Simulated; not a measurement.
# TiCH₂+ (sextet): B2PLYP, RPA-PBE over vertical gaps between states and displaced geometries, def2-SVP

Aim: run TiCH₂+ (sextet) with these functionals over vertical gaps between states and displaced geometries, and hold them against the top wave-function level at the same points.

Program: an electronic-structure code, Gaussian basis. Level of theory: def2-SVP, all electrons in the functionals, frozen cores in the correlation of double hybrids and RPA. These are calculated values, not measurements.

To be run: B2PLYP, RPA-PBE, at charge 1, sextet; charge 1, quartet; charge 1, octet; displaced geometry v1; displaced geometry v2.

16 further runs of the same task are left out: 7 that didn't finish, 9 set aside as unsound or not needed.

### 1 The geometry

The geometry is a PBE0/def2-TZVP stationary point (not a proven minimum).

4 atoms, charge 1, spin multiplicity 6.

Atoms are counted from 1 here; the program's logs count them from 0.

Bond lengths: Ti1–C2 2.438 Å, C2–H3 1.085 Å, C2–H4 1.085 Å. Angles: Ti1–C2–H3 104.7°, Ti1–C2–H4 104.7°, H3–C2–H4 140.1°.

No dispersion term is added.

The geometry shown and the zero of energy belong to the point charge 1, sextet. The yardstick, UCCSD(T), and other wave-function levels (R restricted, U unrestricted, valence and pair active spaces) come from earlier runs.

### 2 B2PLYP, charge 1, sextet

Input file in.yaml:

```yaml
crystal:
  periodic: [false, false, false]
  atoms:
    - {symbol: Ti, position_ang: [-0.007353, 0.000000, 0.561384]}
    - {symbol: C, position_ang: [0.059633, 0.000000, -1.875278]}
    - {symbol: H, position_ang: [-0.180690, 1.019801, -2.157055]}
    - {symbol: H, position_ang: [-0.180690, -1.019801, -2.157055]}
basis:
  gaussian: {orbitals: def2-SVP}
total_charge: 1
magnetization: {spin_polarized: true, initial_magnetization: 5}
hamiltonian: {xc: {name: B2PLYP}}
correlation: {electrons: outside_noble_gas}
```

The run is started by

```sh
> dft run in.yaml --threads 1 --pin off --events-out ev --progress --plain --max-ram 2393MiB
```

Standard output:

```text
Functional definition: B2PLYP
  name "B2PLYP"
  cite "Grimme, J. Chem. Phys. 124, 034108 (2006) doi:10.1063/1.2148954"
  cite "Becke, Phys. Rev. A 38, 3098 (1988) doi:10.1103/PhysRevA.38.3098"
  cite "Lee, Yang & Parr, Phys. Rev. B 37, 785 (1988) doi:10.1103/PhysRevB.37.785"
  parameter a = 0.53
  parameter c = 0.27
  exchange = (1 - a)*b88_x + a*exact_x
  correlation = (1 - c)*lyp_c + c*(mp2_os + mp2_ss)
604 factors; integrals over basis functions are off by at most 3.5e-4 eV
mean field evaluation 1: about -24155.7176 eV, gradient 2.0e1 eV
mean field evaluation 2: about -24155.7789 eV, gradient 2.0e1 eV
mean field evaluation 4: about -24158.1449 eV, gradient 1.1e0 eV
mean field evaluation 8: about -24158.1721 eV, gradient 2.1e-1 eV
mean field evaluation 16: about -24158.6868 eV, gradient 8.6e-2 eV
mean field evaluation 32: about -24158.6858 eV, gradient 6.0e-1 eV
mean field evaluation 64: about -24158.6864 eV, gradient 9.3e-2 eV
mean field -24158.68740255 eV, -887.8153866974 hartree, gradient 6.8e-10 eV, S^2 8.758611; 6 other end points of the search recorded, 0 dependent functions left out
10 core orbitals not correlated: weight in the atoms' cores, before any rotation towards them, 1.000 or more for the frozen orbitals, at most 0.000 for the correlated occupied ones
reference -24158.68752922 eV, -887.8153913523 hartree; 7, 2 occupied and 38, 43 virtual orbitals, 604 factors
second order -3.73390088 eV of doubles, -0.00000000 eV of singles
Total energy: -24159.69568246 eV, -887.8524403005 hartree
```

Run time: 21 s. Hardware: 1 thread of Arm Neoverse V2, shared host.

From the report: ⟨S²⟩ of the determinant 8.759 (pure sextet: 8.75).

### 3 B2PLYP, charge 1, quartet

in.yaml, as its differences from that of step 2:

```diff
@@ -10,3 +10,3 @@
 total_charge: 1
-magnetization: {spin_polarized: true, initial_magnetization: 5}
+magnetization: {spin_polarized: true, initial_magnetization: 3}
 hamiltonian: {xc: {name: B2PLYP}}
```

The command is unchanged.

Standard output, cut to the lines that bear on the results:

```text
Functional definition: B2PLYP
  name "B2PLYP"
  cite "Grimme, J. Chem. Phys. 124, 034108 (2006) doi:10.1063/1.2148954"
  cite "Becke, Phys. Rev. A 38, 3098 (1988) doi:10.1103/PhysRevA.38.3098"
  cite "Lee, Yang & Parr, Phys. Rev. B 37, 785 (1988) doi:10.1103/PhysRevB.37.785"
[...]
604 factors; integrals over basis functions are off by at most 3.5e-4 eV
[...]
mean field -24159.49967169 eV, -887.8452370374 hartree, gradient 9.3e-9 eV, S^2 3.758652; 6 other end points of the search recorded, 0 dependent functions left out
10 core orbitals not correlated: weight in the atoms' cores, before any rotation towards them, 1.000 or more for the frozen orbitals, at most 0.000 for the correlated occupied ones
reference -24159.49982860 eV, -887.8452428039 hartree; 6, 3 occupied and 39, 42 virtual orbitals, 604 factors
second order -5.20087848 eV of doubles, -0.00000000 eV of singles
Total energy: -24160.90406579 eV, -887.8968475688 hartree
```

It took 27 s on 1 thread of Arm Neoverse V2, shared host.

From the report: ⟨S²⟩ of the determinant 3.759 (pure quartet: 3.75).

From charge 1, sextet: -1.208 eV.

### 4 B2PLYP, charge 1, octet

in.yaml, as its differences from that of step 3:

```diff
@@ -10,3 +10,3 @@
 total_charge: 1
-magnetization: {spin_polarized: true, initial_magnetization: 3}
+magnetization: {spin_polarized: true, initial_magnetization: 7}
 hamiltonian: {xc: {name: B2PLYP}}
```

The command is unchanged.

Standard output, cut to the lines that bear on the results:

```text
Functional definition: B2PLYP
  name "B2PLYP"
  cite "Grimme, J. Chem. Phys. 124, 034108 (2006) doi:10.1063/1.2148954"
  cite "Becke, Phys. Rev. A 38, 3098 (1988) doi:10.1103/PhysRevA.38.3098"
  cite "Lee, Yang & Parr, Phys. Rev. B 37, 785 (1988) doi:10.1103/PhysRevB.37.785"
[...]
604 factors; integrals over basis functions are off by at most 3.5e-4 eV
[...]
mean field -24147.24998454 eV, -887.3950693378 hartree, gradient 1.7e-8 eV, S^2 15.752889; 8 other end points of the search recorded, 0 dependent functions left out
10 core orbitals not correlated: weight in the atoms' cores, before any rotation towards them, 0.998 or more for the frozen orbitals, at most 0.001 for the correlated occupied ones
reference -24147.25012991 eV, -887.3950746801 hartree; 8, 1 occupied and 37, 44 virtual orbitals, 604 factors
second order -3.47194403 eV of doubles, -0.00000000 eV of singles
Total energy: -24148.18755480 eV, -887.4295244093 hartree
```

Run time: 18 s. Hardware: 1 thread of Arm Neoverse V2, shared host.

From the report: ⟨S²⟩ of the determinant 15.753 (pure octet: 15.75).

From charge 1, sextet: +11.508 eV.

### 5 B2PLYP, displaced geometry v1

Input file in.yaml:

```yaml
crystal:
  periodic: [false, false, false]
  atoms:
    - {symbol: Ti, position_ang: [-0.007053, 0.002749, 0.564814]}
    - {symbol: C, position_ang: [0.059100, -0.013393, -1.883001]}
    - {symbol: H, position_ang: [-0.133259, 1.065718, -2.207391]}
    - {symbol: H, position_ang: [-0.236036, -1.036698, -2.177589]}
basis:
  gaussian: {orbitals: def2-SVP}
total_charge: 1
magnetization: {spin_polarized: true, initial_magnetization: 5}
hamiltonian: {xc: {name: B2PLYP}}
correlation: {electrons: outside_noble_gas}
```

Launched as before.

Standard output, cut to the lines that bear on the results:

```text
Functional definition: B2PLYP
  name "B2PLYP"
  cite "Grimme, J. Chem. Phys. 124, 034108 (2006) doi:10.1063/1.2148954"
  cite "Becke, Phys. Rev. A 38, 3098 (1988) doi:10.1103/PhysRevA.38.3098"
  cite "Lee, Yang & Parr, Phys. Rev. B 37, 785 (1988) doi:10.1103/PhysRevB.37.785"
[...]
604 factors; integrals over basis functions are off by at most 5.6e-4 eV
[...]
mean field -24158.64118036 eV, -887.8136880631 hartree, gradient 2.9e-6 eV, S^2 8.758912; 6 other end points of the search recorded, 0 dependent functions left out
10 core orbitals not correlated: weight in the atoms' cores, before any rotation towards them, 1.000 or more for the frozen orbitals, at most 0.000 for the correlated occupied ones
reference -24158.64130805 eV, -887.8136927557 hartree; 7, 2 occupied and 38, 43 virtual orbitals, 604 factors
second order -3.77066467 eV of doubles, -0.00000000 eV of singles
Total energy: -24159.65938751 eV, -887.8511064859 hartree
```

Run time: 17 s. Hardware: 1 thread of Arm Neoverse V2, shared host.

From the report: ⟨S²⟩ of the determinant 8.759 (pure sextet: 8.75).

From charge 1, sextet: +0.036 eV.

### 6 B2PLYP, displaced geometry v2

Input file in.yaml:

```yaml
crystal:
  periodic: [false, false, false]
  atoms:
    - {symbol: Ti, position_ang: [0.026162, 0.000058, 0.558726]}
    - {symbol: C, position_ang: [-0.071726, 0.008432, -1.866342]}
    - {symbol: H, position_ang: [-0.235429, 0.995809, -2.156299]}
    - {symbol: H, position_ang: [-0.152320, -1.099062, -2.138085]}
basis:
  gaussian: {orbitals: def2-SVP}
total_charge: 1
magnetization: {spin_polarized: true, initial_magnetization: 5}
hamiltonian: {xc: {name: B2PLYP}}
correlation: {electrons: outside_noble_gas}
```

The command is unchanged.

Standard output, cut to the lines that bear on the results:

```text
Functional definition: B2PLYP
  name "B2PLYP"
  cite "Grimme, J. Chem. Phys. 124, 034108 (2006) doi:10.1063/1.2148954"
  cite "Becke, Phys. Rev. A 38, 3098 (1988) doi:10.1103/PhysRevA.38.3098"
  cite "Lee, Yang & Parr, Phys. Rev. B 37, 785 (1988) doi:10.1103/PhysRevB.37.785"
[...]
602 factors; integrals over basis functions are off by at most 1.2e-3 eV
[...]
mean field -24158.57104703 eV, -887.8111107107 hartree, gradient 9.0e-10 eV, S^2 8.760218; 6 other end points of the search recorded, 0 dependent functions left out
10 core orbitals not correlated: weight in the atoms' cores, before any rotation towards them, 1.000 or more for the frozen orbitals, at most 0.000 for the correlated occupied ones
reference -24158.57117396 eV, -887.8111153755 hartree; 7, 2 occupied and 38, 43 virtual orbitals, 602 factors
second order -3.75140692 eV of doubles, -0.00000000 eV of singles
Total energy: -24159.58405383 eV, -887.8483380242 hartree
```

It took 29 s on 1 thread of Arm Neoverse V2, shared host.

From the report: ⟨S²⟩ of the determinant 8.760 (pure sextet: 8.75).

From charge 1, sextet: +0.112 eV.

### 7 RPA-PBE, charge 1, sextet

Input file in.yaml:

```yaml
crystal:
  periodic: [false, false, false]
  atoms:
    - {symbol: Ti, position_ang: [-0.007353, 0.000000, 0.561384]}
    - {symbol: C, position_ang: [0.059633, 0.000000, -1.875278]}
    - {symbol: H, position_ang: [-0.180690, 1.019801, -2.157055]}
    - {symbol: H, position_ang: [-0.180690, -1.019801, -2.157055]}
basis:
  gaussian: {orbitals: def2-SVP}
total_charge: 1
magnetization: {spin_polarized: true, initial_magnetization: 5}
hamiltonian: {xc: {name: PBE}}
correlation: {method: rpa, electrons: outside_noble_gas}
```

The command is unchanged.

Standard output, cut to the lines that bear on the results:

```text
Functional definition: PBE
  name "PBE"
  cite "Perdew, Burke & Ernzerhof, Phys. Rev. Lett. 77, 3865 (1996) doi:10.1103/PhysRevLett.77.3865"
  parent pbe
[...]
604 factors; integrals over basis functions are off by at most 3.5e-4 eV
[...]
mean field -24159.84142289 eV, -887.8577961626 hartree, gradient 7.8e-10 eV, S^2 8.755319; 17 other end points of the search recorded, 0 dependent functions left out
10 core orbitals not correlated: weight in the atoms' cores, before any rotation towards them, 1.000 or more for the frozen orbitals, at most 0.000 for the correlated occupied ones
reference -24135.41512284 eV, -886.9601461923 hartree; 7, 2 occupied and 38, 43 virtual orbitals, 604 factors
Total energy: -24142.72508855 eV, -887.2287824772 hartree
```

It took 68 s on 1 thread of Arm Neoverse V2, shared host.

From the report: ⟨S²⟩ of the determinant 8.755 (pure sextet: 8.75).

### 8 RPA-PBE, charge 1, quartet

in.yaml, as its differences from that of step 7:

```diff
@@ -10,3 +10,3 @@
 total_charge: 1
-magnetization: {spin_polarized: true, initial_magnetization: 5}
+magnetization: {spin_polarized: true, initial_magnetization: 3}
 hamiltonian: {xc: {name: PBE}}
```

Launched as before.

Standard output, cut to the lines that bear on the results:

```text
Functional definition: PBE
  name "PBE"
  cite "Perdew, Burke & Ernzerhof, Phys. Rev. Lett. 77, 3865 (1996) doi:10.1103/PhysRevLett.77.3865"
  parent pbe
[...]
604 factors; integrals over basis functions are off by at most 3.5e-4 eV
[...]
mean field -24161.20261307 eV, -887.9078189790 hartree, gradient 2.3e-8 eV, S^2 3.757843; 15 other end points of the search recorded, 0 dependent functions left out
10 core orbitals not correlated: weight in the atoms' cores, before any rotation towards them, 1.000 or more for the frozen orbitals, at most 0.000 for the correlated occupied ones
reference -24134.57509311 eV, -886.9292756694 hartree; 6, 3 occupied and 39, 42 virtual orbitals, 604 factors
Total energy: -24143.80030089 eV, -887.2682958019 hartree
```

It took 46 s on 1 thread of Arm Neoverse V2, shared host.

From the report: ⟨S²⟩ of the determinant 3.758 (pure quartet: 3.75).

From charge 1, sextet: -1.075 eV.

### 9 RPA-PBE, charge 1, octet

in.yaml, as its differences from that of step 8:

```diff
@@ -10,3 +10,3 @@
 total_charge: 1
-magnetization: {spin_polarized: true, initial_magnetization: 3}
+magnetization: {spin_polarized: true, initial_magnetization: 7}
 hamiltonian: {xc: {name: PBE}}
```

The command is unchanged.

Standard output, cut to the lines that bear on the results:

```text
Functional definition: PBE
  name "PBE"
  cite "Perdew, Burke & Ernzerhof, Phys. Rev. Lett. 77, 3865 (1996) doi:10.1103/PhysRevLett.77.3865"
  parent pbe
[...]
604 factors; integrals over basis functions are off by at most 3.5e-4 eV
[...]
mean field -24148.98733185 eV, -887.4589156738 hartree, gradient 7.7e-6 eV, S^2 15.751024; 8 other end points of the search recorded, 0 dependent functions left out
10 core orbitals not correlated: weight in the atoms' cores, before any rotation towards them, 0.999 or more for the frozen orbitals, at most 0.000 for the correlated occupied ones
reference -24123.64339638 eV, -886.5275432241 hartree; 8, 1 occupied and 37, 44 virtual orbitals, 604 factors
Total energy: -24131.53070356 eV, -886.8173964169 hartree
```

Run time: 21 s. Hardware: 1 thread of Arm Neoverse V2, shared host.

From the report: ⟨S²⟩ of the determinant 15.751 (pure octet: 15.75).

From charge 1, sextet: +11.194 eV.

### 10 RPA-PBE, displaced geometry v1

Input file in.yaml:

```yaml
crystal:
  periodic: [false, false, false]
  atoms:
    - {symbol: Ti, position_ang: [-0.007053, 0.002749, 0.564814]}
    - {symbol: C, position_ang: [0.059100, -0.013393, -1.883001]}
    - {symbol: H, position_ang: [-0.133259, 1.065718, -2.207391]}
    - {symbol: H, position_ang: [-0.236036, -1.036698, -2.177589]}
basis:
  gaussian: {orbitals: def2-SVP}
total_charge: 1
magnetization: {spin_polarized: true, initial_magnetization: 5}
hamiltonian: {xc: {name: PBE}}
correlation: {method: rpa, electrons: outside_noble_gas}
```

The command is unchanged.

Standard output, cut to the lines that bear on the results:

```text
Functional definition: PBE
  name "PBE"
  cite "Perdew, Burke & Ernzerhof, Phys. Rev. Lett. 77, 3865 (1996) doi:10.1103/PhysRevLett.77.3865"
  parent pbe
[...]
604 factors; integrals over basis functions are off by at most 5.6e-4 eV
[...]
mean field -24159.83183517 eV, -887.8574438202 hartree, gradient 9.9e-7 eV, S^2 8.755521; 12 other end points of the search recorded, 0 dependent functions left out
10 core orbitals not correlated: weight in the atoms' cores, before any rotation towards them, 1.000 or more for the frozen orbitals, at most 0.000 for the correlated occupied ones
reference -24135.34287062 eV, -886.9574909723 hartree; 7, 2 occupied and 38, 43 virtual orbitals, 604 factors
Total energy: -24142.71062934 eV, -887.2282511111 hartree
```

Run time: 49 s. Hardware: 1 thread of Arm Neoverse V2, shared host.

From the report: ⟨S²⟩ of the determinant 8.756 (pure sextet: 8.75).

From charge 1, sextet: +0.014 eV.

### 11 RPA-PBE, displaced geometry v2

Input file in.yaml:

```yaml
crystal:
  periodic: [false, false, false]
  atoms:
    - {symbol: Ti, position_ang: [0.026162, 0.000058, 0.558726]}
    - {symbol: C, position_ang: [-0.071726, 0.008432, -1.866342]}
    - {symbol: H, position_ang: [-0.235429, 0.995809, -2.156299]}
    - {symbol: H, position_ang: [-0.152320, -1.099062, -2.138085]}
basis:
  gaussian: {orbitals: def2-SVP}
total_charge: 1
magnetization: {spin_polarized: true, initial_magnetization: 5}
hamiltonian: {xc: {name: PBE}}
correlation: {method: rpa, electrons: outside_noble_gas}
```

The command is unchanged.

Standard output, cut to the lines that bear on the results:

```text
Functional definition: PBE
  name "PBE"
  cite "Perdew, Burke & Ernzerhof, Phys. Rev. Lett. 77, 3865 (1996) doi:10.1103/PhysRevLett.77.3865"
  parent pbe
[...]
602 factors; integrals over basis functions are off by at most 1.2e-3 eV
[...]
mean field -24159.75008541 eV, -887.8544395719 hartree, gradient 1.1e-6 eV, S^2 8.756175; 9 other end points of the search recorded, 0 dependent functions left out
10 core orbitals not correlated: weight in the atoms' cores, before any rotation towards them, 1.000 or more for the frozen orbitals, at most 0.000 for the correlated occupied ones
reference -24135.25796786 eV, -886.9543708534 hartree; 7, 2 occupied and 38, 43 virtual orbitals, 602 factors
Total energy: -24142.60268549 eV, -887.2242842479 hartree
```

Wall time 54 s (1 thread of Arm Neoverse V2, shared host).

From the report: ⟨S²⟩ of the determinant 8.756 (pure sextet: 8.75).

From charge 1, sextet: +0.122 eV.

### 12 The comparison

No level is safe as a reference over these points; UCCSD(T) serves as a yardstick only. It comes from earlier runs at the same points. Energies in eV, counted from charge 1, sextet; blanks weren't run or aren't comparable.

| level | sextet to quartet | sextet to octet | displacement v1 | displacement v2 |
| --- | --- | --- | --- | --- |
| UCCSD(T) | -1.113 | 11.540 | 0.027 | 0.117 |
| B2PLYP | -1.208 | 11.508 | 0.036 | 0.112 |
| RPA-PBE | -1.075 | 11.194 | 0.014 | 0.122 |

Largest miss and mean time a point (UCCSD(T) took 74 s a point; shared hosts):

| level | largest miss (eV) | where | time a point |
| --- | --- | --- | --- |
| B2PLYP | -0.095 | sextet to quartet | 22 s |
| RPA-PBE | -0.345 | sextet to octet | 47 s |

### 13 What came out

| quantity | value |
| --- | --- |
| sextet to quartet, UCCSD(T) | -1.113 eV |
| sextet to octet, UCCSD(T) | 11.540 eV |
| displacement v1, UCCSD(T) | 0.027 eV |
| displacement v2, UCCSD(T) | 0.117 eV |
| largest miss, B2PLYP | -0.095 eV (sextet to quartet) |
| largest miss, RPA-PBE | -0.345 eV (sextet to octet) |

What this shows: Of the functionals, B2PLYP keep the smallest largest miss at the points compared (at most 0.095 eV) and RPA-PBE strays most (0.345 eV, at sextet to octet). Functionals and the yardstick converge differently with the basis, so part of each miss in def2-SVP is the basis. The yardstick itself may be off where one determinant is a poor start.
